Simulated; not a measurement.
# Li2HfO3 (C2/m): charge-density difference against the sublattices, by script

Aim: a charge-density difference against the sublattices, for Li2HfO3 (C2/m), run from a script.

Program: an electronic-structure code through its Python package. Level of theory: DFT LDA, plane waves, PAW. These are calculated values, not measurements.

### Step 1. Starting point

It takes space group C2/m (No. 12, monoclinic). The conventional cell has a = 9.641 Å, b = 4.193 Å, c = 3.208 Å, α = 90.00°, β = 91.24°, γ = 90.00°. Li (site symmetry m) has 5 O at 1.96 to 2.21 Å as nearest neighbours. Hf (site symmetry 2/m) is surrounded by 6 O at 2.10 Å. Around O (site symmetry m) lie 3 Li at 1.96 to 2.10 Å and 2 Hf at 2.10 Å. O (site symmetry 2/m) is surrounded by 2 Hf at 2.10 Å and 4 Li at 2.20 to 2.21 Å.

No structure file is read: the coordinates are typed or built in the script.

### Step 2. Script

Input file drho.py:

```python
'''Density difference of Li2HfO3 against its sublattices.'''

import dft
import numpy as np

VECTORS = np.array([
    [4.82064523, -2.09637432, 0.0],
    [4.82064523, 2.09637432, 0.0],
    [-0.06917745, 0.0, 3.20720705],
])
SITES = [
    ('Li', (0.65668828, 0.65668828, 0.50719207)),
    ('Li', (0.34331172, 0.34331172, 0.49280793)),
    ('Hf', (0.0, 0.0, 0.0)),
    ('O', (0.85975771, 0.85975771, 0.49066989)),
    ('O', (0.5, 0.5, 0.0)),
    ('O', (0.14024229, 0.14024229, 0.50933011)),
]


def crystal_on(cell):
    crystal = dft.Crystal(lattice=dft.Lattice.of(cell))
    for symbol, position in SITES:
        crystal = crystal.atom(symbol, position)
    return crystal

# one cutoff and one grid for all runs, so that the fields can be subtracted
def solve(crystal):
    return (
        crystal.calculation()
        .occupations(dft.OccupationsMethod.METHFESSEL_PAXTON, width=0.1)
        .scf(extra_bands=12, self_checks='low')
        .mixing('anderson', preconditioner='kerker')
        .functional('lda')
        .basis(460, grid_basis='typed')
        .kpoints(5, 5, 6)
        .density()
        .run(threads=1)
    )


whole = solve(crystal_on(VECTORS))
difference = whole.density().channels[0].density_e_per_ang3.copy()
binding = whole.report['free_energy_ev']
for element in ['Li', 'Hf', 'O']:
    part = dft.Crystal(lattice=dft.Lattice.of(VECTORS))
    for symbol, position in SITES:
        if symbol == element:
            part = part.atom(symbol, position)
    alone = solve(part)
    difference -= alone.density().channels[0].density_e_per_ang3
    binding -= alone.report['free_energy_ev']
    print(f'{element} sublattice: {alone.report["n_electrons"]:g} electrons, {alone.report["n_iterations"]} iterations')

voxel = abs(np.linalg.det(VECTORS)) / difference.size
print(f'energy of the crystal less its unpolarised sublattices: {binding / len(SITES):.4f} eV/atom')
print(f'net charge of the difference {difference.sum() * voxel:.5f} e, charge rearranged {0.5 * np.abs(difference).sum() * voxel:.3f} e')
print(f'extremes {difference.min():.4f} and {difference.max():.4f} e/A^3')
for (symbol, position) in SITES:
    index = tuple(int(round(p * n)) % n for p, n in zip(position, difference.shape))
    print(f'  change of the pseudo-density at the grid point nearest {symbol}: {difference[index]:+.4f} e/A^3')
profile = difference.mean(axis=(0, 1))
print('planar mean along the third vector:', np.round(profile[:: max(len(profile) // 12, 1)], 4))
```

### Step 3. The calls as engine input

The package turns the script's settings into the engine's input (first run):

```yaml
crystal:
  lattice:
    - [4.82064523, -2.09637432, 0.0]
    - [4.82064523, 2.09637432, 0.0]
    - [-0.06917745, 0.0, 3.20720705]
  atoms:
    - { symbol: Li, position: [0.65668828, 0.65668828, 0.50719207] }
    - { symbol: Li, position: [0.34331172, 0.34331172, 0.49280793] }
    - { symbol: Hf, position: [0.0, 0.0, 0.0] }
    - { symbol: O, position: [0.85975771, 0.85975771, 0.49066989] }
    - { symbol: O, position: [0.5, 0.5, 0.0] }
    - { symbol: O, position: [0.14024229, 0.14024229, 0.50933011] }
basis:
  ecutwfc: 460.0
  fft_grid_basis: typed
kpoints:
  mp_grid:
    grid: [5, 5, 6]
hamiltonian:
  xc: lda
scf:
  n_extra_bands: 12
  self_checks: low
  mixing:
    algorithm: anderson
    preconditioner: kerker
  occupations:
    method: methfessel_paxton
    width: 0.1
output:
  write_density: true
```

### Step 4. Launch

The run is started by

```console
$ python drho.py
```

What it wrote:

```text
Li sublattice: 6 electrons, 7 iterations
Hf sublattice: 26 electrons, 10 iterations
O sublattice: 18 electrons, 11 iterations
energy of the crystal less its unpolarised sublattices: -5.9937 eV/atom
net charge of the difference 0.00000 e, charge rearranged 1.528 e
extremes -0.2186 and 0.3995 e/A^3
  change of the pseudo-density at the grid point nearest Li: -0.0410 e/A^3
  change of the pseudo-density at the grid point nearest Li: -0.0410 e/A^3
  change of the pseudo-density at the grid point nearest Hf: -0.1097 e/A^3
  change of the pseudo-density at the grid point nearest O: +0.0798 e/A^3
  change of the pseudo-density at the grid point nearest O: -0.0176 e/A^3
  change of the pseudo-density at the grid point nearest O: +0.0798 e/A^3
planar mean along the third vector: [-0.0093 -0.0072 -0.0119 -0.01    0.0041  0.0169  0.0255  0.0169  0.0041
 -0.01   -0.0119 -0.0072]
```

It took 16 s on 1 thread of Arm Neoverse V2, shared host; peak memory 0.45 GiB.

### Step 5. What changed from run to run

The engine's inputs for the other runs:

Run 2, against run 1:

```diff
@@ -9,4 +8,0 @@
-    - { symbol: Hf, position: [0.0, 0.0, 0.0] }
-    - { symbol: O, position: [0.85975771, 0.85975771, 0.49066989] }
-    - { symbol: O, position: [0.5, 0.5, 0.0] }
-    - { symbol: O, position: [0.14024229, 0.14024229, 0.50933011] }
```

Run 3, against run 1:

```diff
@@ -7,2 +6,0 @@
-    - { symbol: Li, position: [0.65668828, 0.65668828, 0.50719207] }
-    - { symbol: Li, position: [0.34331172, 0.34331172, 0.49280793] }
@@ -10,3 +7,0 @@
-    - { symbol: O, position: [0.85975771, 0.85975771, 0.49066989] }
-    - { symbol: O, position: [0.5, 0.5, 0.0] }
-    - { symbol: O, position: [0.14024229, 0.14024229, 0.50933011] }
```

Run 4, against run 1:

```diff
@@ -7,3 +6,0 @@
-    - { symbol: Li, position: [0.65668828, 0.65668828, 0.50719207] }
-    - { symbol: Li, position: [0.34331172, 0.34331172, 0.49280793] }
-    - { symbol: Hf, position: [0.0, 0.0, 0.0] }
```

### Step 6. What the script built

Run 4 starts from these 3 atoms:

```xyz
3
Lattice="4.821 -2.096 0.000 4.821 2.096 0.000 -0.069 0.000 3.207" Properties=species:S:1:pos:R:3 pbc="T T T"
O     8.255    0.000    1.574
O     4.821    0.000    0.000
O     1.317    0.000    1.634
```

### Step 7. The runs side by side

The 4 runs, in the order started:

| run | system | energy (eV/atom) | volume (Å³/atom) | SCF cycles | CPU time (s) |
| --- | --- | --- | --- | --- | --- |
| 1 | Li2HfO3 (6 atoms) | -2925.9254 | 10.80 | 10 | 6.8 |
| 2 | Li (2 atoms) | -201.2169 | 32.41 | 7 | 1.6 |
| 3 | Hf (1 atom) | -15472.3242 | 64.82 | 10 | 3.7 |
| 4 | O (3 atoms) | -548.2773 | 21.61 | 11 | 2.9 |

Energies are free energies F = E - TS of the smeared occupations. Totals carry meaning only in balanced differences at one level of theory.

### Step 8. Summary of results

| quantity | value |
| --- | --- |
| crystal less its sublattices | -5.9937 eV/atom |
| runs compared | 4 |

**Reading.** All 4 runs converged (7 to 11 cycles). Caveats:
- Spin is left out of this run.
- Spin-orbit coupling, which matters for elements this heavy, is left out.
- The fields are valence quantities on the plane-wave grid; their values near the nuclei depend on the potentials.
- This cell is a computed structure, which may not be the phase found in nature.
- Charge moved counts every rearrangement, bonding and polarisation too, and is no transfer between atoms; the bare sublattices are artificial references.
